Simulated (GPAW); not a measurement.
Runs of GPAW 26.7.0 on Zr4C5. The cell holds a slab with vacuum, 9 atoms: a = 3.324 Å, b = 3.324 Å, c = 25.855 Å, α = 90.00°, β = 90.00°, γ = 120.00°. 

| task | level | potentials or basis | cell | series job | gap on the mesh (eV) | work function (eV) |
| --- | --- | --- | --- | --- | --- | --- |
| relaxation of the atoms | LDA | the program's PAW data sets (release 1.2.1) made for this functional, pw | atoms relaxed from: the (1 1 1) slab of ZrC, cut from the database cell, not relaxed | - | none | 7.00 |
| relaxation of the atoms | PBE | GPAW PAW data sets (gpaw-data 1.2.1), pw | atoms relaxed from: the (1 1 1) slab of ZrC, cut from the database cell, not relaxed | - | none | (a) |
| relaxation of the atoms | RPBE | the program's PAW data sets (release 1.2.1) made for this functional, pw | atoms relaxed from: the (1 1 1) slab of ZrC, cut from the database cell, not relaxed | - | none | 6.72 |
| relaxation of the atoms | PBEsol | PAW data sets generated in the run's folder for this functional, pw | atoms relaxed from: the (1 1 1) slab of ZrC, cut from the database cell, not relaxed | - | none | 6.84 |

Alike in all rows: no spin polarisation; k mesh 7 × 7 × 1; cutoff (eV) 600; smearing fermi-dirac 0.05 eV.

Estimate the missing entries.

(a) 6.81.

Caveats: the real-space grid changes only in steps as the cell moves.

A k mesh can miss the band edges, and the runs leave out spin-orbit coupling on Zr.

A gap of «none» marks a metal or a gap under the smearing width.

Wall-clock times with 9 atoms in the input: PBEsol relaxation, 18 min; LDA relaxation, 20 min; PBE relaxation, 21 min; RPBE relaxation, 22 min. They ran on one thread of AMD EPYC 7R43 (Zen 3). The times give a sense of scale, and aren't a controlled comparison. The hosts were shared, so the times are rough.
